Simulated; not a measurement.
**Na7N3: what a guessed cell relaxes into**

The task: take a trial cell of Na7N3 to zero force and stress.

Program: an electronic-structure code. Level of theory: DFT PBE, scalar-relativistic, plane waves, PAW. These are calculated values, not measurements.

1 further run of the same task is left out (it didn't finish).

### Step 1. The system as given

The structure is tetragonal, space group P4/mmm (No. 123). The conventional cell has a = 9.695 Å, b = 9.695 Å, c = 4.529 Å, α = 90.00°, β = 90.00°, γ = 90.00°. Around Na (site symmetry 4/mmm) lie 2 N at 2.26 Å. Around Na (site symmetry m2m) lie 2 N at 2.42 Å. Around Na (site symmetry mmm) lie 2 N at 2.26 Å. Around N (site symmetry 4/mmm) lie 6 Na at 2.26 to 2.42 Å. N (site symmetry mmm) has 4 Na at 2.26 to 2.42 Å as nearest neighbours.

As a file:

```xyz
10
Lattice="9.6955 0.0000 0.0000 0.0000 9.6955 0.0000 0.0000 0.0000 4.5293" Properties=species:S:1:pos:R:3 pbc="T T T"
Na    0.0000    0.0000    2.2647
Na    0.0000    7.2716    0.0000
Na    0.0000    2.4239    0.0000
Na    7.2716    0.0000    0.0000
Na    2.4239    0.0000    0.0000
Na    0.0000    4.8477    2.2647
Na    4.8477    0.0000    2.2647
N     0.0000    0.0000    0.0000
N     0.0000    4.8477    0.0000
N     4.8477    0.0000    0.0000
```

Recipe of the guess: 4-, 6-connected net, bridging atoms on its edges (P4/mmm, No. 123). Its size is a rough estimate.

### Step 2. A first look at the guess

Input file input.yaml:

```yaml
crystal:
  lattice:
    - [9.695469, 0.0, 0.0]
    - [0.0, 9.695469, 0.0]
    - [0.0, 0.0, 4.52933133]
  atoms:
    - { symbol: Na, position: [0.0, 0.0, 0.5] }
    - { symbol: Na, position: [0.0, 0.75, 0.0] }
    - { symbol: Na, position: [0.0, 0.25, 0.0] }
    - { symbol: Na, position: [0.75, 0.0, 0.0] }
    - { symbol: Na, position: [0.25, 0.0, 0.0] }
    - { symbol: Na, position: [0.0, 0.5, 0.5] }
    - { symbol: Na, position: [0.5, 0.0, 0.5] }
    - { symbol: "N", position: [0.0, 0.0, 0.0] }
    - { symbol: "N", position: [0.0, 0.5, 0.0] }
    - { symbol: "N", position: [0.5, 0.0, 0.0] }
basis:
  ecutwfc: 420
kpoints:
  mp_grid: { grid: [2, 2, 4] }
hamiltonian:
  xc: pbe
scf:
  occupations: { method: gaussian, width: 0.1 }
  lower_state_search: "off"
output:
  forces: true
  stress: true
  eigenvalues: true
```

Command:

```sh
> dft run input.yaml --threads 1 --pin off --max-ram 2560MiB --backend cpu --events-out ev --progress --plain --runs-dir out
```

What it wrote (excerpt; [...] marks lines left out):

```text
Warning: RAYON_NUM_THREADS=1 ignored (pool sized by the plan → 1); use --threads N
[...]
Pseudopotentials: kind: paw
Pseudopotential: Na, paw, valence charge 9, recommended cutoff 420 eV (normal), Na.paw
Pseudopotential: N, paw, valence charge 5, recommended cutoff 420 eV (normal), N.paw
Functional definition: PBE
[...]
Crystal: 10 atoms, lattice volume = 425.767 Å³
Basis set: ecut = 420 eV, 8331 PW (Γ), exchange–correlation on 144×144×64 points (8 copies of the dense FFT grid, shifted against one another)
Bands: 49, of which v1, the nominal top of the filled ones, is band 39 counted from 1 (38 counted from 0)
Symmetry: 16 space group operations
Space group: P4/mmm (ITA 123), of the structure as read, at distance tolerance 7.5e-5 Å
k-points: 9 of 16
[...]
SCF iter   1: F=—  HF=-11550.562772 eV  |F-HF|=—  |Δ(HF+E_count)|=         —  Δρ=3.71e-2  dr2=1.68e1  ethr=1.77e-3  ⟨swp⟩=7.7  Hψ=1768  notcnv=0  defer=1
[...]
SCF iter  22: F=-11550.102919 eV  HF=-11550.102919 eV  |F-HF|=4.55e-11  |Δ(HF+E_count)|=   5.50e-9  Δρ=8.28e-7  dr2=2.65e-9  ethr=1.28e-10  ⟨swp⟩=10.2  Hψ=1545  notcnv=0
[...]
SCF converged after 22 iterations
Free energy (F): -11550.102919 eV
[...]
E sigma→0 (E₀):  -11550.039513 eV
Entropy (-TS):   -0.126810 eV (-12.681 meV/atom)
Fermi energy:    -0.652817 eV
[...]
--- Forces (eV/Å), atoms counted from 1 ---
  atom   1  Na     0.00000000    -0.00000000    -0.00000000
  atom   2  Na    -0.00000000    -0.17158218     0.00000000
  atom   3  Na     0.00000000     0.17158218    -0.00000000
  atom   4  Na    -0.17158218     0.00000000    -0.00000000
  atom   5  Na     0.17158218     0.00000000     0.00000000
  atom   6  Na     0.00000000     0.00000000     0.00000000
  atom   7  Na     0.00000000    -0.00000000    -0.00000000
  atom   8  N      0.00000000    -0.00000000    -0.00000000
[...]
--- Stress (GPa, compression-positive) ---
       -0.722278       0.000000      -0.000000
        0.000000      -0.722278       0.000000
       -0.000000       0.000000       1.006642
  P = ⅓ Tr σ = -0.1460 GPa (-1.460 kbar)
--- Band table (eV; the first three rows and the last of 9) ---
[...]
```

Run time: 16 s. Hardware: 1 thread of Arm Neoverse V2, shared host; peak memory 0.56 GiB.

The probe gives pressure -0.1 GPa, largest force 0.17 eV/Å, gap on this mesh none (metal). The coarse relaxation is skipped.

### Step 3. Spin check on a coarse mesh

Edit input.yaml of step 2 so:

```diff
@@ -13,5 +13,5 @@
     - { symbol: Na, position: [0.5, 0.0, 0.5] }
-    - { symbol: "N", position: [0.0, 0.0, 0.0] }
-    - { symbol: "N", position: [0.0, 0.5, 0.0] }
-    - { symbol: "N", position: [0.5, 0.0, 0.0] }
+    - { symbol: "N", position: [0.0, 0.0, 0.0], spin: 1.0 }
+    - { symbol: "N", position: [0.0, 0.5, 0.0], spin: 1.0 }
+    - { symbol: "N", position: [0.5, 0.0, 0.0], spin: 1.0 }
 basis:
@@ -29 +29,4 @@
   eigenvalues: true
+  populations: true
+magnetization:
+  spin_polarized: true
```

Command:

```sh
> dft run input.yaml --threads 1 --pin off --max-ram 2560MiB --backend cpu --events-out ev --progress --plain --runs-dir out
```

What it wrote (excerpt; [...] marks lines left out):

```text
[...]
SCF converged after 19 iterations
Magnetization: 2.1214 μB (40.0607 up, 37.9393 down)
Absolute magnetization: 2.4311 μB (∫|ρ↑−ρ↓|, with the PAW one-centre terms)
Spin contamination: 0.0390 ħ² per cell (⟨S²⟩ above its minimum at these occupations)
[...]
Free energy (F): -11550.977261 eV
[...]
E sigma→0 (E₀):  -11550.971168 eV
Entropy (-TS):   -0.012187 eV (-1.219 meV/atom)
Fermi energy:    -0.117028 eV
[...]
--- Forces (eV/Å), atoms counted from 1 ---
  atom   1  Na     0.00000000    -0.00000000    -0.00000000
  atom   2  Na    -0.00000000    -0.01080662    -0.00000000
  atom   3  Na     0.00000000     0.01080662     0.00000000
  atom   4  Na    -0.01080662     0.00000000    -0.00000000
  atom   5  Na     0.01080662     0.00000000     0.00000000
  atom   6  Na     0.00000000    -0.00000000     0.00000000
  atom   7  Na     0.00000000    -0.00000000    -0.00000000
  atom   8  N      0.00000000    -0.00000000    -0.00000000
[...]
--- Stress (GPa, compression-positive) ---
       -0.573221       0.000000       0.000000
        0.000000      -0.573221      -0.000000
        0.000000      -0.000000       1.795790
  P = ⅓ Tr σ = 0.2164 GPa (2.164 kbar)
--- Band table (eV; the first three rows and the last of 18) ---
[...]
--- Löwdin populations: 10 sites ---
  site symbol       q [e]    m [muB]
     0     Na      8.5034    -0.0032
     1     Na      8.4517    -0.0248
     2     Na      8.4517    -0.0248
     3     Na      8.4517    -0.0248
     4     Na      8.4517    -0.0248
     5     Na      8.3653    -0.0437
     6     Na      8.3653    -0.0437
     7      N      6.3877    -0.0303
     8      N      6.0821     1.1584
     9      N      6.0821     1.1584
  spilling = 0.005223 (of n_electrons = 78.000000)
```

Wall time 35 s (1 thread of Arm Neoverse V2, shared host); peak memory 0.74 GiB.

Per atom:

```
atom  moment in the atom's sphere (μB)  Löwdin electrons
 Na1                              0.00              8.50
 Na2                              0.00              8.45
 Na3                              0.00              8.45
 Na4                              0.00              8.45
 Na5                              0.00              8.45
 Na6                              0.00              8.37
 Na7                              0.00              8.37
  N8                             -0.02              6.39
  N9                              0.82              6.08
 N10                              0.82              6.08
```

The Löwdin counts miss 0.41 of the 78 electrons, which the atomic orbitals do not span, so they are no charges.

The same cell is solved with trial moments on N. The largest site moment that stays is 0.82 μB and the cell's total 2.12 μB. The workflow keeps spin only above 0.25 μB on a site, so spin is kept from here on.

[end of part 1 of 2]
